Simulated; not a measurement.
# BP: response to strain

Aim: deform BP (zz strain of -3 %) and compute stress, forces and field gradients with LAPW, PAW and all-electron datasets made for the crystal.

Computed with an electronic-structure code (DFT PBE, scalar-relativistic, unless a step's input says otherwise).

### Step 1. The structure to begin with

It takes space group F-43m (No. 216, cubic). Conventional cell: a = 4.538 Å, b = 4.538 Å, c = 4.538 Å, α = 90.00°, β = 90.00°, γ = 90.00°. B (site symmetry -43m) has 4 P at 1.97 Å as nearest neighbours. P (site symmetry -43m) has 4 B at 1.97 Å as nearest neighbours.

Coordinates:

```cif
data_structure
_symmetry_space_group_name_H-M 'F-43m'
_symmetry_Int_Tables_number 216
_cell_length_a 4.5380
_cell_length_b 4.5380
_cell_length_c 4.5380
_cell_angle_alpha 90.000
_cell_angle_beta 90.000
_cell_angle_gamma 90.000
_cell_volume 93.45
loop_
_atom_site_label
_atom_site_type_symbol
_atom_site_symmetry_multiplicity
_atom_site_Wyckoff_symbol
_atom_site_fract_x
_atom_site_fract_y
_atom_site_fract_z
_atom_site_occupancy
B1 B 4 a 0.00000 0.00000 0.00000 1
P1 P 4 c 0.25000 0.25000 0.25000 1
```

The file gives the conventional cell by its symmetry; the runs use the cell typed in the input.

Atoms are numbered in the order of the input: B1, P2.

### Step 2. After the deformation

Space group F-43m before, I-4m2 after.

### Step 3. Full-potential LAPW

Input file input.yaml:

```yaml
crystal:
  lattice:
    - [0.0, 2.269, 2.20093]
    - [2.269, 0.0, 2.20093]
    - [2.269, 2.269, 0.0]
  atoms:
    - { symbol: B, position: [0.0, 0.0, 0.0] }
    - { symbol: P, position: [0.75, 0.75, 0.75] }
kpoints:
  mp_grid: { grid: [15, 15, 15] }
  band_path:
    path:
      - [0.0, 0.0, 0.0]
      - [0.0, 0.5, 0.5]
      - [0.25, 0.75, 0.5]
      - [0.0, 0.5, 0.0]
      - [0.0, 0.0, 0.0]
      - [0.5, 0.5, 0.0]
      - [0.3828515251, 0.6171484749, 0.0]
      - [-0.3828515251, 0.3828515251, 0.0]
      - [0.0, 0.0, 0.0]
    npoints: 5
scf:
  occupations: { method: fermi_dirac, width: 0.05 }
hamiltonian:
  xc: pbe
  pseudopotentials: { kind: all_electron, lapw: { basis_error: 0.001 } }
output:
  forces: true
  stress: true
  eigenvalues: true
```

The run is started by

```console
> dft run input.yaml --threads 1 --pin off --max-ram 3072MiB --backend cpu --events-out ev --progress --plain --runs-dir out
```

Output, shortened:

```text
LAPW: plane waves up to 8.692 Å⁻¹, error target 1.0e-3 eV per atom; small_component_spin mean_spin; B in spheres of 0.897 Å, 5 of its electrons in bands, Dirac shells []; P in spheres of 1.048 Å, 13 of its electrons in bands, Dirac shells []
[...]
Pseudopotentials: kind: all_electron
Pseudopotential: B, LAPW, valence charge 5, Koelling and Harmon's equation, gaussian nucleus
Pseudopotential: P, LAPW, valence charge 13, Koelling and Harmon's equation, gaussian nucleus
Functional definition: PBE
[...]
Crystal: 2 atoms, lattice volume = 22.662 Å³
Basis set: ecut = 287.8149440364515 eV, 259 PW (Γ), exchange–correlation at level 2
Bands: 13, of which v1, the nominal top of the filled ones, is band 9 counted from 1 (8 counted from 0)
Symmetry: 8 space group operations
Space group: I-4m2 (ITA 119), of the structure as read, at distance tolerance 2.8e-5 Å
k-points: 288 of 3375 (time reversal used)
[...]
SCF iter   1: F=—  HF=-9986.727093 eV  |F-HF|=—  |Δ(HF+E_count)|=         —  Δρ=9.04e-2  dr2=2.07e0  ethr=1.15e-2  ⟨swp⟩=2.0  Hψ=27809  notcnv=0
[...]
the basis was enlarged: its passes take 166.5 KiB over the memory plan, 1 of 1 planned eigensolver slots
[...]
SCF iter   6: F=-9985.993728 eV  HF=-9985.993728 eV  |F-HF|=7.44e-8  |Δ(HF+E_count)|=   3.41e-6  Δρ=1.63e-5  dr2=3.13e-8  ethr=1.49e-8  ⟨swp⟩=3.0  Hψ=10126  notcnv=0
[...]
NSCF: frozen V_eff on 41 k-points
SCF converged after 6 iterations
Free energy (F): -9985.993728 eV
[...]
E sigma→0 (E₀):  -9985.993728 eV
Entropy (-TS):   -0.000001 eV (-0.000 meV/atom)
Fermi energy:    11.196400 eV
[...]
--- Forces (eV/Å), atoms counted from 1 ---
  atom   1  B     -0.00000000     0.00000000     0.00000000
  atom   2  P      0.00000000     0.00000000     0.00000000
[...]
--- Stress (GPa, compression-positive) ---
        3.755234       0.000000       0.000000
        0.000000       3.755234       0.000000
        0.000000       0.000000      11.762543
  P = ⅓ Tr σ = 6.4243 GPa (64.243 kbar)
--- Band table (eV; the first three rows and the last of 288) ---
  k-point 0: bands = ["-162.1915", "-157.7121", "-108.1889", "-108.1853", "-108.1853", "-5.0819", "10.5528", "10.5528", "10.8453", "13.9944", "14.1667", "14.1667", "18.4840"]
[...]
```

Run time: 24 s. Hardware: 1 thread of Intel Xeon Platinum 8488C (Sapphire Rapids), shared host; peak memory 0.45 GiB.

In short: pressure 6.42 GPa; gap 0.75 eV, indirect from Γ to Γ–M.

### Step 4. PAW with frozen cores

Input file input.yaml:

```yaml
crystal:
  lattice:
    - [0.0, 2.269, 2.20093]
    - [2.269, 0.0, 2.20093]
    - [2.269, 2.269, 0.0]
  atoms:
    - { symbol: B, position: [0.0, 0.0, 0.0] }
    - { symbol: P, position: [0.75, 0.75, 0.75] }
kpoints:
  mp_grid: { grid: [15, 15, 15] }
scf:
  occupations: { method: fermi_dirac, width: 0.05 }
hamiltonian:
  xc: pbe
  pseudopotentials: { kind: paw }
output:
  forces: true
  stress: true
  eigenvalues: true
  efg: { contact_densities: true }
```

The run is started by

```console
> dft run input.yaml --threads 1 --pin off --max-ram 3072MiB --backend cpu --events-out ev --progress --plain --runs-dir out
```

Output, shortened:

```text
[...]
Pseudopotentials: kind: paw
Pseudopotential: B, paw, valence charge 3, recommended cutoff 420 eV (normal)
Pseudopotential: P, paw, valence charge 5, recommended cutoff 420 eV (normal)
Functional definition: PBE
[...]
Crystal: 2 atoms, lattice volume = 22.662 Å³
Basis set: ecut = 420 eV, 443 PW (Γ), exchange–correlation on 48×48×48 points (8 copies of the dense FFT grid, shifted against one another)
Bands: 8, of which v1, the nominal top of the filled ones, is band 4 counted from 1 (3 counted from 0)
Symmetry: 8 space group operations
Space group: I-4m2 (ITA 119), of the structure as read, at distance tolerance 2.8e-5 Å
k-points: 288 of 3375 (time reversal used)
[...]
SCF iter   1: F=—  HF=-912.418564 eV  |F-HF|=—  |Δ(HF+E_count)|=         —  Δρ=1.65e-3  dr2=4.97e-4  ethr=1.77e-3  ⟨swp⟩=6.1  Hψ=21577  notcnv=0
[...]
Entropy (-TS):   -0.000001 eV (-0.000 meV/atom)
Fermi energy:    10.231357 eV
[...]
--- Forces (eV/Å), atoms counted from 1 ---
  atom   1  B     -0.00000000     0.00000000     0.00000000
  atom   2  P      0.00000000     0.00000000    -0.00000000
[...]
--- Stress (GPa, compression-positive) ---
        3.803955      -0.000000       0.000000
       -0.000000       3.803955       0.000000
        0.000000       0.000000      11.803668
  P = ⅓ Tr σ = 6.4705 GPa (64.705 kbar)
--- PAW observables at the nuclei: V_zz in 10²¹ V/m², potentials from the cell's mean, atoms counted from 1 ---
  atom   1  B  V_zz =    -0.033592   η = 0.0000   by run symmetry: allowed
            electrostatic potential = -326.708249 V   contact ρ = 486.119387 e/Å³
  atom   2  P  V_zz =    -0.123993   η = 0.0000   by run symmetry: allowed
            electrostatic potential = -1496.042298 V   contact ρ = 16015.600319 e/Å³
--- Band table (eV; the first three rows and the last of 288) ---
  k-point 0: bands = ["-6.0451", "9.5893", "9.5893", "9.8819", "13.0278", "13.2001", "13.2001", "17.5123"]
[...]
```

It took 6.3 s on 1 thread of Intel Xeon Platinum 8488C (Sapphire Rapids), shared host; peak memory 0.44 GiB.

Result: pressure 6.47 GPa; gap on the k mesh 0.74 eV (an odd mesh misses the zone boundary); Vzz B1 -0.03 (η = 0.00), P2 -0.12 (η = 0.00) (10²¹ V/m²).

### Step 5. All-electron PAW on datasets made for the crystal

input.yaml: that of step 4 with these lines changed.

```diff
@@ -14,3 +14,3 @@
   xc: pbe
-  pseudopotentials: { kind: paw }
+  pseudopotentials: { kind: all_electron, datasets: crystal }
 output:
```

The run is started by

```console
> dft run input.yaml --threads 1 --pin off --max-ram 3072MiB --backend cpu --events-out ev --progress --plain --runs-dir out
```

Output, shortened:

```text
[...]
Pseudopotentials: kind: all_electron
Pseudopotential: B, paw, valence charge 3, recommended cutoff 300 eV (normal), Koelling and Harmon's equation, gaussian nucleus
Pseudopotential: P, paw, valence charge 13, recommended cutoff 300 eV (normal), Koelling and Harmon's equation, gaussian nucleus
Functional definition: PBE
[...]
Crystal: 2 atoms, lattice volume = 22.662 Å³
Basis set: ecut = 300 eV, 275 PW (Γ), exchange–correlation on 36×36×40 points (8 copies of the dense FFT grid, shifted against one another)
Bands: 8, of which v1, the nominal top of the filled ones, is band 4 counted from 1 (3 counted from 0)
Symmetry: 8 space group operations
Space group: I-4m2 (ITA 119), of the structure as read, at distance tolerance 2.8e-5 Å
k-points: 288 of 3375 (time reversal used)
[...]
--- Forces (eV/Å), atoms counted from 1 ---
  atom   1  B     -0.00000000    -0.00000000     0.00000000
  atom   2  P      0.00000000    -0.00000000     0.00000000
[...]
--- Stress (GPa, compression-positive) ---
        3.745922       0.000000       0.000000
        0.000000       3.745922       0.000000
        0.000000       0.000000      11.754775
  P = ⅓ Tr σ = 6.4155 GPa (64.155 kbar)
  It holds what live shells' own plane waves past their cutoff add
--- PAW observables at the nuclei: V_zz in 10²¹ V/m², potentials from the cell's mean, atoms counted from 1 ---
  atom   1  B  V_zz =    -0.030286   η = 0.0000   by run symmetry: allowed
            electrostatic potential = -326.728216 V   contact ρ = 486.139491 e/Å³
  atom   2  P  V_zz =    -0.115900   η = 0.0000   by run symmetry: allowed
            electrostatic potential = -1495.829213 V   contact ρ = 16028.537878 e/Å³
--- Band table (eV; the first three rows and the last of 288) ---
  k-point 0: bands = ["-5.0817", "10.5527", "10.5527", "10.8453", "13.9944", "14.1667"]
[...]
```

Wall time 13 s (1 thread of Intel Xeon Platinum 8488C (Sapphire Rapids), shared host); peak memory 0.58 GiB.

This run gives: pressure 6.42 GPa; gap on the k mesh 0.75 eV (an odd mesh misses the zone boundary); Vzz B1 -0.03 (η = 0.00), P2 -0.12 (η = 0.00) (10²¹ V/m²).

### Step 6. Stress and forces compared

Stress (GPa, compression positive):

| method | xx | yy | zz | yz | xz | xy |
| --- | --- | --- | --- | --- | --- | --- |
| LAPW | 3.76 | 3.76 | 11.76 | 0.00 | 0.00 | 0.00 |
| PAW | 3.80 | 3.80 | 11.80 | 0.00 | 0.00 | 0.00 |
| crystal datasets | 3.75 | 3.75 | 11.75 | 0.00 | 0.00 | 0.00 |

| method | pressure (GPa) | gap on the k mesh (eV) | Vzz B1 (10²¹ V/m²) | Vzz P2 (10²¹ V/m²) | SCF cycles, all passes |
| --- | --- | --- | --- | --- | --- |
| LAPW | 6.42 | 0.75 | – | – | 6 |
| PAW | 6.47 | 0.74 | -0.03 | -0.12 | 6 |
| crystal datasets | 6.42 | 0.75 | -0.03 | -0.12 | 7 |

### Step 7. Results

| quantity | value |
| --- | --- |
| pressure | LAPW 6.42, PAW 6.47, crystal datasets 6.42 GPa |
| largest shear or deviatoric stress (LAPW) | 5.34 GPa |

In words: The largest part of the stress beyond the pressure is 5.34 GPa in size, in the zz component; the atoms are carried along and not relaxed. No run of the undeformed cell stands beside it, so the pressure holds what the given cell had before the change. PAW: stress within 0.05 GPa of LAPW. Crystal datasets: stress within 0.01 GPa of LAPW.
